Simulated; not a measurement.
# PrBOs4: what a guessed cell relaxes into, part 4 of 4

The task: take a trial cell of PrBOs4 to zero force and stress.

DFT PBE, scalar-relativistic, plane waves, PAW; 4f electrons in the core of a trivalent norm-conserving potential. Earlier steps stand in the parts before.

### Step 6. Relaxation on the finer mesh

The end of the coarse run is made exact in the group found at a tolerance of 0.06 Å and reduced to its primitive cell.

input.yaml

```yaml
crystal:
  lattice:
    - [3.7506220961, 0.0, 0.0]
    - [0.0, 3.7506220961, 0.0]
    - [0.0, 0.0, 7.6414316629]
  atoms:
    - { symbol: Pr, position: [0.5, 0.5, 0.5] }
    - { symbol: B, position: [0.0, 0.0, 0.0] }
    - { symbol: Os, position: [0.5, 0.0, 0.8356895493] }
    - { symbol: Os, position: [0.0, 0.5, 0.1643104507] }
    - { symbol: Os, position: [0.5, 0.0, 0.1643104507] }
    - { symbol: Os, position: [0.0, 0.5, 0.8356895493] }
basis:
  ecutwfc: 660
kpoints:
  mp_grid: { grid: [10, 10, 6] }
hamiltonian:
  xc: pbe
  pseudopotentials:
    kind: paw
    paw: { Pr: "pseudopotentials/pbe/nc/lanthanide_3plus/Pr.nc.paw" }
scf:
  occupations: { method: gaussian, width: 0.1 }
output:
  forces: true
  stress: true
  eigenvalues: true
  write_density: true
  write_potential: true
  elf: true
  volumetric_format: npy
relax:
  adjacent_minimum: "off"
  f_tol: 0.01
  max_steps: 80
  cell: { stress_tol: 0.05 }
```

On the command line:

```bash
$ dft run input.yaml --threads 1 --pin off --max-ram 2560MiB --backend cpu --events-out ev --progress --plain --runs-dir out
```

Standard output:

```text
Warning: RAYON_NUM_THREADS=1 ignored (pool sized by the plan → 1); use --threads N
Pr: read from a norm-conserving record beside PAW files; such a site has no one-centre terms, and under a hybrid no exact exchange with its core (scaled_semilocal), whatever hamiltonian.pseudopotentials.frozen_core_exchange says
Engine: dft, x86_64-unknown-linux-gnu
Pseudopotentials: kind: paw
Pseudopotential: Pr, nc, valence charge 11, recommended cutoff 653.07327 eV (normal), <dir>
Pseudopotential: B, paw, valence charge 3, recommended cutoff 420 eV (normal), B.paw
Pseudopotential: Os, paw, valence charge 16, recommended cutoff 420 eV (normal), Os.paw
Functional definition: PBE
  parameter kappa = 0.804
  parameter beta = 0.06672455060314922
  exchange = pbe_x(kappa = kappa, mu = beta*pi^2/3)
  correlation = pbe_c(beta = beta)
Crystal: 6 atoms, lattice volume = 107.493 Å³
Basis set: ecut = 660 eV, 4137 PW (Γ), exchange–correlation on 64×64×144 points (8 copies of the dense FFT grid, shifted against one another)
Bands: 47, of which v1, the nominal top of the filled ones, is band 39 counted from 1 (38 counted from 0)
Symmetry: 16 space group operations
Space group: P4/mmm (ITA 123), of the structure as read, at distance tolerance 4.8e-5 Å
k-points: 84 of 600
Non-local potential: Pr, projectors of the file, l = 0: 2, l = 1: 2, l = 2: 2, l = 3: 1
Non-local potential: B, projectors of the file, l = 0: 2, l = 1: 2, l = 2: 1
Non-local potential: Os, projectors of the file, l = 0: 3, l = 1: 2, l = 2: 2, l = 3: 1
PAW form: soft (Blöchl's): semilocal exchange-correlation on the pseudo side does not see the compensation charge
PAW one-centre angular grid: B, 110 points (default); XC on 64 Gauss nodes
PAW one-centre angular grid: Os, 590 points (default); XC on 64 Gauss nodes
Initial density: superposition of atomic densities (chi_scale 0.1, normalization cell, long waves kept (reshape's long-wave potential 0.18 eV rms))
Initial wavefunctions: pseudopotential atomic-orbital guess
Functional: x = pbe(κ = 0.804, μ = 0.2195149727645171), c = pbe(β = 0.06672455060314922)
SCF iter   1: F=—  HF=-46703.554735 eV  |F-HF|=—  |Δ(HF+E_count)|=         —  Δρ=1.44e-1  dr2=1.26e2  ethr=3.10e-3  ⟨swp⟩=5.8  Hψ=13173  notcnv=0
preconditioner: auto → Kerker (q_TF=auto, 2.586 Å⁻¹)  [metal: Δε(μ)=0.007 eV  Ē_g=7.289 eV  σ=0.100 eV  W_gap=0.04  n_scr=38 (ndim 8)  ℏωp=23.8 eV  f_vac=0.000  D(μ)=6.73/eV (n_scr^D=60)]
SCF iter   2: F=—  HF=-46694.558219 eV  |F-HF|=—  |Δ(HF+E_count)|=    9.00e0  Δρ=4.68e-2  dr2=1.49e1  ethr=3.10e-3  ⟨swp⟩=3.7  Hψ=8692  notcnv=0  defer=123
SCF iter   3: F=—  HF=-46693.318613 eV  |F-HF|=—  |Δ(HF+E_count)|=    1.24e0  Δρ=1.16e-2  dr2=8.15e-1  ethr=3.10e-3  ⟨swp⟩=2.7  Hψ=6387  notcnv=0  defer=120
SCF iter   4: F=—  HF=-46693.230926 eV  |F-HF|=—  |Δ(HF+E_count)|=   8.77e-2  Δρ=3.89e-3  dr2=2.57e-2  ethr=1.05e-3  ⟨swp⟩=2.3  Hψ=5461  notcnv=0  defer=112
SCF iter   5: F=—  HF=-46693.227004 eV  |F-HF|=—  |Δ(HF+E_count)|=   3.92e-3  Δρ=1.20e-3  dr2=2.66e-3  ethr=3.29e-5  ⟨swp⟩=2.0  Hψ=5397  notcnv=0  defer=109
SCF iter   6: F=—  HF=-46693.226707 eV  |F-HF|=—  |Δ(HF+E_count)|=   2.97e-4  Δρ=3.88e-4  dr2=2.89e-4  ethr=3.41e-6  ⟨swp⟩=2.0  Hψ=5310  notcnv=0  defer=109
SCF iter   7: F=—  HF=-46693.226693 eV  |F-HF|=—  |Δ(HF+E_count)|=   1.42e-5  Δρ=1.16e-4  dr2=2.74e-5  ethr=3.71e-7  ⟨swp⟩=2.1  Hψ=4675  notcnv=0  defer=109
SCF iter   8: F=—  HF=-46693.226915 eV  |F-HF|=—  |Δ(HF+E_count)|=   2.21e-4  Δρ=3.84e-5  dr2=4.34e-6  ethr=3.52e-8  ⟨swp⟩=2.0  Hψ=5713  notcnv=0  defer=109
SCF iter   9: F=—  HF=-46693.226915 eV  |F-HF|=—  |Δ(HF+E_count)|=   6.62e-8  Δρ=1.35e-5  dr2=5.24e-7  ethr=5.57e-9  ⟨swp⟩=2.0  Hψ=5647  notcnv=0  defer=109
SCF iter  10: F=-46693.226915 eV  HF=-46693.226915 eV  |F-HF|=8.73e-11  |Δ(HF+E_count)|=   1.48e-8  Δρ=3.45e-6  dr2=1.85e-8  ethr=1.28e-10  ⟨swp⟩=14.8  Hψ=27470  notcnv=0
SCF 1 converged in 10 iterations: F = -46693.226915 eV  dr2 = 1.85e-8
relax step   1: F+E_penalty+E_count = -46693.22691465 eV  Δ(F+E_penalty+E_count) = +0.000e0 eV  max|allowed force component| = 9.256e-2 eV/Å  Δτ_max = 0.0000 Å  P = +0.333 GPa  Ω = 107.493 Å³  (10 SCF iters, dr2 threshold 1.00e-7 eV, accepted)
Crystal: 6 atoms, lattice volume = 107.863 Å³
Basis set: ecut = 660 eV, 4129 PW (Γ), exchange–correlation on 64×64×144 points (8 copies of the dense FFT grid, shifted against one another)
Initial density: handed on by an earlier stage of this run
Initial wavefunctions: those handed on with the density
iter 1 solved again at ethr=8.22e-7 eV; its pass at ethr=3.10e-3 eV (dr2=6.41e-4 eV) is discarded
SCF iter   1: F=—  HF=-46693.229694 eV  |F-HF|=—  |Δ(HF+E_count)|=         —  Δρ=8.55e-4  dr2=7.81e-4  ethr=8.22e-7  ⟨swp⟩=2.8  Hψ=19997  notcnv=0
preconditioner: auto → Kerker (q_TF=auto, 2.585 Å⁻¹)  [metal: Δε(μ)=0.004 eV  Ē_g=6.972 eV  σ=0.100 eV  W_gap=0.02  n_scr=38 (ndim 8)  ℏωp=23.7 eV  f_vac=0.008  D(μ)=6.69/eV (n_scr^D=56)]
SCF iter   2: F=—  HF=-46693.229543 eV  |F-HF|=—  |Δ(HF+E_count)|=   1.50e-4  Δρ=5.16e-4  dr2=3.22e-4  ethr=8.22e-7  ⟨swp⟩=1.0  Hψ=3948  notcnv=0
SCF iter   3: F=—  HF=-46693.229674 eV  |F-HF|=—  |Δ(HF+E_count)|=   1.30e-4  Δρ=7.99e-5  dr2=1.41e-5  ethr=4.12e-7  ⟨swp⟩=2.0  Hψ=5641  notcnv=0
SCF iter   4: F=—  HF=-46693.229671 eV  |F-HF|=—  |Δ(HF+E_count)|=   2.71e-6  Δρ=2.56e-5  dr2=2.22e-6  ethr=1.81e-8  ⟨swp⟩=2.1  Hψ=5340  notcnv=0
iter 5 did not close the SCF: its close was put off for the readings that it lacked (scf_convergence_deferred on its scf_iter line)
SCF iter   5: F=-46693.229671 eV  HF=-46693.229671 eV  |F-HF|=1.33e-7  |Δ(HF+E_count)|=   3.90e-7  Δρ=9.92e-6  dr2=3.33e-7  ethr=2.85e-9  ⟨swp⟩=2.0  Hψ=5655  notcnv=0
SCF iter   6: F=-46693.229671 eV  HF=-46693.229671 eV  |F-HF|=1.59e-9  |Δ(HF+E_count)|=   1.16e-8  Δρ=3.43e-6  dr2=1.92e-8  ethr=4.26e-10  ⟨swp⟩=7.0  Hψ=25859  notcnv=0
SCF 2 converged in 6 iterations: F = -46693.229671 eV  dr2 = 1.92e-8
relax step   2: F+E_penalty+E_count = -46693.22967085 eV  Δ(F+E_penalty+E_count) = -2.756e-3 eV  max|allowed force component| = 5.584e-2 eV/Å  Δτ_max = 0.0012 Å  P = -0.239 GPa  Ω = 107.863 Å³  energy of the carried Pulay correction = -1.046e-5 eV  (6 SCF iters, dr2 threshold 6.00e-7 eV, accepted)
Crystal: 6 atoms, lattice volume = 107.528 Å³
iter 1 solved again at ethr=4.54e-6 eV; its pass at ethr=3.10e-3 eV (dr2=3.54e-3 eV) is discarded
SCF iter   1: F=—  HF=-46693.230512 eV  |F-HF|=—  |Δ(HF+E_count)|=         —  Δρ=7.19e-4  dr2=3.47e-3  ethr=4.54e-6  ⟨swp⟩=2.0  Hψ=13809  notcnv=0
preconditioner: auto → Kerker (q_TF=auto, 2.586 Å⁻¹)  [metal: Δε(μ)=0.003 eV  Ē_g=6.978 eV  σ=0.100 eV  W_gap=0.02  n_scr=38 (ndim 8)  ℏωp=23.8 eV  f_vac=0.008  D(μ)=6.59/eV (n_scr^D=56)]
SCF iter   2: F=—  HF=-46693.230286 eV  |F-HF|=—  |Δ(HF+E_count)|=   2.26e-4  Δρ=3.42e-4  dr2=8.33e-4  ethr=4.45e-6  ⟨swp⟩=1.0  Hψ=3948  notcnv=0
SCF iter   3: F=—  HF=-46693.230211 eV  |F-HF|=—  |Δ(HF+E_count)|=   7.49e-5  Δρ=7.75e-5  dr2=1.29e-5  ethr=1.07e-6  ⟨swp⟩=1.9  Hψ=4247  notcnv=0
SCF iter   4: F=—  HF=-46693.230432 eV  |F-HF|=—  |Δ(HF+E_count)|=   2.21e-4  Δρ=1.81e-5  dr2=4.15e-7  ethr=1.66e-8  ⟨swp⟩=2.0  Hψ=5417  notcnv=0
iter 5 did not close the SCF: its close was put off for the readings that it lacked (scf_convergence_deferred on its scf_iter line)
SCF iter   5: F=-46693.230432 eV  HF=-46693.230432 eV  |F-HF|=2.55e-8  |Δ(HF+E_count)|=   1.90e-8  Δρ=5.44e-6  dr2=5.01e-8  ethr=5.32e-10  ⟨swp⟩=2.2  Hψ=5637  notcnv=0
SCF iter   6: F=-46693.230432 eV  HF=-46693.230432 eV  |F-HF|=5.82e-11  |Δ(HF+E_count)|=   4.13e-9  Δρ=1.35e-6  dr2=2.08e-9  ethr=6.43e-11  ⟨swp⟩=6.2  Hψ=24424  notcnv=0
SCF 3 converged in 6 iterations: F = -46693.230432 eV  dr2 = 2.08e-9
relax step   3: F+E_penalty+E_count = -46693.23043244 eV  Δ(F+E_penalty+E_count) = -7.616e-4 eV  max|allowed force component| = 1.397e-3 eV/Å  Δτ_max = 0.0047 Å  P = +0.070 GPa  Ω = 107.528 Å³  energy of the carried Pulay correction = -9.713e-7 eV  (6 SCF iters, dr2 threshold 2.51e-7 eV, accepted)
[... 11 lines left out ...]
relax step   4: F+E_penalty+E_count = -46693.23043480 eV  Δ(F+E_penalty+E_count) = -2.369e-6 eV  max|allowed force component| = 4.815e-3 eV/Å  Δτ_max = 0.0000 Å  P = -0.050 GPa  Ω = 107.589 Å³  energy of the carried Pulay correction = -2.717e-6 eV  (6 SCF iters, dr2 threshold 1.63e-8 eV, accepted)
[... 12 lines left out ...]
relax step   5: F+E_penalty+E_count = -46693.23044092 eV  Δ(F+E_penalty+E_count) = -6.114e-6 eV  max|allowed force component| = 3.016e-5 eV/Å  Δτ_max = 0.0001 Å  P = -0.000 GPa  Ω = 107.569 Å³  energy of the carried Pulay correction = -2.144e-6 eV  (6 SCF iters, accepted)
Initial wavefunctions: pseudopotential atomic-orbital guess (no wavefunctions were taken with the density)
iter 1 solved again at ethr=2.08e-7 eV; its pass at ethr=3.10e-3 eV (dr2=1.62e-4 eV) is discarded
SCF iter   1: F=—  HF=-46693.230180 eV  |F-HF|=—  |Δ(HF+E_count)|=         —  Δρ=6.77e-5  dr2=6.68e-8  ethr=2.08e-7  ⟨swp⟩=4.2  Hψ=24868  notcnv=0
eigensolver tolerance schedule: the retry pair's looser diagonalisation over-reported the residual by 2424.15 of it (diagonalisation noise at 0.19 of the residual, at the tolerance the schedule requests for it); recorded, not acted on — ethr = c·dr2/N_el stays at c = 1.0e-1
SCF iter   2: F=—  HF=-46693.230432 eV  |F-HF|=—  |Δ(HF+E_count)|=   2.52e-4  Δρ=3.42e-5  dr2=1.68e-8  ethr=8.56e-11  ⟨swp⟩=2.9  Hψ=8681  notcnv=0
SCF iter   3: F=—  HF=-46693.230443 eV  |F-HF|=—  |Δ(HF+E_count)|=   1.15e-5  Δρ=9.50e-7  dr2=1.51e-10  ethr=2.16e-11  ⟨swp⟩=1.4  Hψ=3983  notcnv=0
iter 4 did not close the SCF: its close was put off for the readings that it lacked (scf_convergence_deferred on its scf_iter line)
SCF iter   4: F=-46693.230443 eV  HF=-46693.230443 eV  |F-HF|=7.28e-12  |Δ(HF+E_count)|=   7.72e-9  Δρ=1.22e-7  dr2=1.62e-11  ethr=1.00e-12  ⟨swp⟩=1.9  Hψ=4876  notcnv=0
iter 5 did not close the SCF: its close was put off for the readings that it lacked (scf_convergence_deferred on its scf_iter line)
SCF iter   5: F=-46693.230443 eV  HF=-46693.230443 eV  |F-HF|=0.00e0  |Δ(HF+E_count)|=  7.28e-12  Δρ=3.55e-8  dr2=4.11e-12  ethr=1.00e-12  ⟨swp⟩=1.0  Hψ=3948  notcnv=0
iter 6 did not close the SCF: its close was put off for the readings that it lacked (scf_convergence_deferred on its scf_iter line)
SCF iter   6: F=-46693.230443 eV  HF=-46693.230443 eV  |F-HF|=7.28e-12  |Δ(HF+E_count)|=  7.28e-12  Δρ=3.33e-8  dr2=1.60e-12  ethr=1.00e-12  ⟨swp⟩=1.0  Hψ=3948  notcnv=0
iter 7 did not close the SCF: its close was put off for the readings that it lacked (scf_convergence_deferred on its scf_iter line)
SCF iter   7: F=-46693.230443 eV  HF=-46693.230443 eV  |F-HF|=1.46e-11  |Δ(HF+E_count)|=  2.18e-11  Δρ=8.23e-9  dr2=1.54e-13  ethr=1.00e-12  ⟨swp⟩=1.0  Hψ=3948  notcnv=0
SCF iter   8: F=-46693.230443 eV  HF=-46693.230443 eV  |F-HF|=6.55e-11  |Δ(HF+E_count)|=  2.18e-11  Δρ=4.48e-9  dr2=4.12e-14  ethr=1.00e-12  ⟨swp⟩=3.1  Hψ=12579  notcnv=0
SCF 6 converged in 8 iterations: F = -46693.230443 eV  dr2 = 4.12e-14
relax step   6: F+E_penalty+E_count = -46693.23044347 eV  Δ(F+E_penalty+E_count) = -2.550e-6 eV  max|allowed force component| = 3.325e-5 eV/Å  Δτ_max = 0.0000 Å  P = -0.000 GPa  Ω = 107.569 Å³  stress off target by 6.91e-4 GPa  SCF on the basis re-selected at this cell (its energy is not comparable with the rows above)  (8 SCF iters)
basis re-selected at this cell: Δ(F+E_penalty+E_count) = -2.550e-6 eV, ΔP = +0.000 GPa vs the last step (what re-selecting the basis moved, of the pressure what is left beyond the Pulay correction that the steps carried, after the strain that the cell walked since its last selection, with what the two solves' SCF thresholds leave and, on support functions, any second-order correction that the steps lacked; it is no measure of the basis error at this ecutwfc). This SCF's stress stands 6.91e-4 GPa from its target on what of the cell is left free (relax.cell.stress_tol is 5.00e-2 GPa) and its largest allowed force component is 3.33e-5 eV/Å (relax.f_tol is 1.00e-2 eV/Å): within both
SCF converged after 8 iterations
Free energy (F): -46693.230443 eV
Harris-Foulkes:  -46693.230443 eV  (|F-HF|=6.55e-11)
Internal energy: -46693.197298 eV  (E = F + TS)
E sigma→0 (E₀):  -46693.213871 eV
Entropy (-TS):   -0.033145 eV (-5.524 meV/atom)
Fermi energy:    17.071485 eV
--- Per-component energies (eV) ---
  E_band       = -752.746284
  E_kinetic    = 2531.344160
  E_local      = -7539.253590  (includes V_loc(G=0)·N_el)
  E_nonlocal   = 68.195963
  E_hartree    = 3186.648280
  E_xc         = -1329.387891
  E_vxc        = -1344.736366  (∫ρ·V_xc dr)
  E_paw        = -36126.369063  (= ΣΔE_a)
  E_vpaw       = -841.592679  (= ΣTr[D̂ρ^β])
  E_aug_tail   = -0.000337  (compensation charges beyond the density's cutoff)
  E_ewald      = -7484.374820
  E_smearing   = -0.033145  (= −TS)
  E_closure    = 0.000000  (closes the sum)
  Σ components = -46693.230443   (vs F -46693.230443, Δ=0.00e0)
--- Forces (eV/Å), atoms counted from 1 ---
  atom   1  Pr    -0.00000000    -0.00000000    -0.00000000
  atom   2  B     -0.00000000     0.00000000     0.00000000
  atom   3  Os     0.00000000     0.00000000     0.00003325
  atom   4  Os    -0.00000000     0.00000000    -0.00003325
  atom   5  Os    -0.00000000     0.00000000    -0.00003325
  atom   6  Os     0.00000000     0.00000000     0.00003325
  max |Σ_I F_I| component: 3.47e-18 eV/Å
--- Stress (GPa, compression-positive) ---
       -0.000065      -0.000000      -0.000000
       -0.000000      -0.000065      -0.000000
       -0.000000      -0.000000      -0.000691
  P = ⅓ Tr σ = -0.0003 GPa (-0.003 kbar)
--- Band table (eV; the first three rows and the last of 84) ---
  k-point 0: bands = ["-68.9493", "-68.9091", "-68.8589", "-68.8200", "-28.7056", "-28.7056", "-28.6824", "-28.6350", "-28.6350", "-28.5125", "-28.1232", "-28.0520", "-28.0520", "-27.9991", "-27.9991", "-27.9878", "-18.7097", "-0.6995", "-0.5156", "-0.5156", "6.2239", "9.3128", "10.6505", "11.2746", "11.2746", "11.8069", "11.9123", "12.2947", "12.4053", "13.6982", "14.3382", "14.9957", "14.9957", "16.0095", "16.0095", "16.4921", "17.7412", "18.1726", "18.1726", "18.3938", "18.6911", "18.9156", "19.1793", "20.0131", "20.0131", "21.1165", "21.2697"]
  k-point 1: bands = ["-68.9493", "-68.9091", "-68.8589", "-68.8200", "-28.7056", "-28.7056", "-28.6823", "-28.6350", "-28.6350", "-28.5124", "-28.1234", "-28.0520", "-28.0520", "-27.9991", "-27.9991", "-27.9879", "-18.7096", "-0.7022", "-0.5155", "-0.5155", "6.2439", "9.2831", "10.7114", "11.2595", "11.2595", "11.8084", "11.8314", "12.3257", "12.4033", "13.7714", "14.2553", "15.0823", "15.0823", "15.9754", "15.9754", "16.5635", "17.1232", "18.1921", "18.1921", "18.4166", "18.8982", "19.1606", "19.4173", "19.7134", "19.7134", "21.1165", "21.2697"]
  k-point 2: bands = ["-68.9493", "-68.9091", "-68.8589", "-68.8200", "-28.7056", "-28.7056", "-28.6820", "-28.6350", "-28.6350", "-28.5124", "-28.1237", "-28.0520", "-28.0520", "-27.9991", "-27.9991", "-27.9879", "-18.7094", "-0.7075", "-0.5153", "-0.5153", "6.2845", "9.2251", "10.8595", "11.2300", "11.2300", "11.6457", "11.8114", "12.3880", "12.3993", "13.9464", "14.0971", "15.2946", "15.2946", "15.8686", "15.8686", "16.4092", "16.6963", "18.2608", "18.2608", "18.4566", "18.9013", "19.1690", "19.2399", "19.2399", "20.2730", "21.1165", "21.2697"]
  k-point 83: bands = ["-68.9037", "-68.9037", "-68.8641", "-68.8641", "-28.8669", "-28.7895", "-28.7063", "-28.6389", "-28.5952", "-28.5952", "-28.0637", "-28.0536", "-28.0536", "-28.0106", "-27.9283", "-27.8796", "-18.6282", "-1.0042", "-1.0042", "-0.5530", "8.0085", "10.3422", "10.3422", "11.8742", "12.6211", "12.6211", "13.1244", "13.1244", "13.4436", "13.9067", "15.1166", "15.1946", "15.3787", "15.3787", "16.4676", "16.4676", "16.6262", "17.1473", "17.5556", "17.6714", "17.6714", "17.8963", "17.8963", "18.5898", "18.6470", "18.7124", "19.4285"]
--- Relaxed structure (5 steps of the walk, 5 accepted, 1 SCFs on fresh bases) ---
  F+E_penalty+E_count = -46693.23044347 eV   max|allowed force component| = 3.325e-5 eV/Å   (the final SCF, on the basis selected at the relaxed cell)
  cell:  # Å, volume = 107.5690 Å³
    - [3.7413340597438696, 0.0, 0.0]
    - [0.0, 3.7413340597438696, 0.0]
    - [0.0, 0.0, 7.684831051168531]
  atoms:
    - { symbol: Pr, position: [0.5, 0.5, 0.5000000000000001] }
    - { symbol: B, position: [3.6922160539678845e-35, -3.081896146003412e-37, 5.911862136981404e-22] }
    - { symbol: Os, position: [0.5, 5.442942007009415e-37, 0.8352525721588983] }
    - { symbol: Os, position: [-7.751752340117053e-37, 0.5, 0.16474742784110188] }
    - { symbol: Os, position: [0.5, -2.580435078179128e-37, 0.16474742784110188] }
    - { symbol: Os, position: [-7.751752340117053e-37, 0.5, 0.8352525721588983] }
```

Wall time 4.3 min (1 thread of Intel Xeon at 2.70GHz, shared host); peak memory 0.83 GiB.

Relaxation path:

```
step  energy from step 1 (eV/cell)  largest force component (eV/Å)  pressure (GPa)  volume (Å³)
   1                        0.0000                          0.0926            0.33       107.49
   2                       -0.0028                          0.0558           -0.24       107.86
   3                       -0.0035                          0.0014            0.07       107.53
   4                       -0.0035                          0.0048           -0.05       107.59
   5                       -0.0035                          0.0000            0.00       107.57
   6                       -0.0035                          0.0000            0.00       107.57
```

Step 1 is the start. Step 6 repeats the geometry before it on a plane-wave basis chosen anew for that cell, so its energy need not be comparable with the rows above.

|  | before | after | change |
| --- | --- | --- | --- |
| a (Å) | 3.751 | 3.741 | -0.2 % |
| b (Å) | 3.751 | 3.741 | -0.2 % |
| c (Å) | 7.641 | 7.685 | +0.6 % |
| volume (Å³/atom) | 17.92 | 17.93 | +0.1 % |
| shortest distance (Å) | 2.257 | 2.259 | +0.1 % |
| space group (0.01 Å) | P4/mmm | P4/mmm | same |

The run keeps the 16 symmetry operations of the start, so it could not have lowered the symmetry.

Density in a lattice plane of the grid's cell (edges 3.74 and 7.68 Å, at 0.000 of the third edge), which holds B and Os.

Ten even steps from '0' (0.03 e/Å³) to '9' (7.87 e/Å³):
```
000001110000
000025752000
000149994100
000148984100
000013431000
000000000000
000000000000
000000000000
000000000000
000000000000
000000000000
000000000000
000000000000
000000000000
000013431000
000148984100
000149994100
000025752000
000001110000
000000000000
```
Columns run along the first of these edges and rows up along the second, over one cell in 12 and 20 even steps from the bottom left corner. Atoms in the plane (fractional): B at (0.00, 0.00), Os at (0.50, 0.84), Os at (0.50, 0.16).

ELF in the same plane.

Values, 12 rows by 6 columns:
```
0.49 0.59 0.37 0.63 0.37 0.59
0.31 0.26 0.64 0.33 0.64 0.26
0.21 0.21 0.34 0.64 0.34 0.21
0.22 0.29 0.32 0.34 0.32 0.29
0.16 0.20 0.27 0.31 0.27 0.20
0.09 0.08 0.10 0.12 0.10 0.08
0.16 0.20 0.27 0.31 0.27 0.20
0.22 0.29 0.32 0.34 0.32 0.29
0.21 0.21 0.34 0.64 0.34 0.21
0.31 0.26 0.64 0.33 0.64 0.26
0.49 0.59 0.37 0.63 0.37 0.59
0.02 0.56 0.43 0.37 0.43 0.56
```
Columns run along the first of these edges and rows up along the second, over one cell in 6 and 12 even steps from the bottom left corner. Atoms in the plane (fractional): B at (0.00, 0.00), Os at (0.50, 0.84), Os at (0.50, 0.16).

Both are smooth fields of the valence electrons: close to the nuclei they are not physical.

The highest ELF values outside the cores: 0.65 in the shell around B, 0.7 Å from B; 0.64 beside B, off the lines to its neighbours, 0.8 Å from B; 0.49 between the atoms, 1.6 Å from Os.

### Step 7. Results

The summary covers parts 1 to 4. Changes of volume or cell count from the first structure of part 1.

```
                              quantity                                                                      value
symmetry at the end (tolerance 0.05 Å)                                               space group P4/mmm (No. 123)
                     conventional cell  a = 3.741 Å, b = 3.741 Å, c = 7.685 Å, α = 90.00°, β = 90.00°, γ = 90.00°
                                volume                                                              17.93 Å³/atom
              energy over the elements                                                              +0.58 eV/atom
                       gap on the mesh                                                               none (metal)
```

**Reading.** The space group P4/mmm (No. 123) is kept, and the volume per atom shrinks by 7.4 % from the first guess. The formation energy is positive, so the separate elements lie lower. No finished test with a distortion of lower symmetry is shown, so the end may be a saddle point. Spin-orbit coupling is left out for Os, Pr. The lanthanide's 4f electrons sit in the core of its potential, so it is trivalent by construction and shows no f bands or moments. Other magnetic orders were not searched.

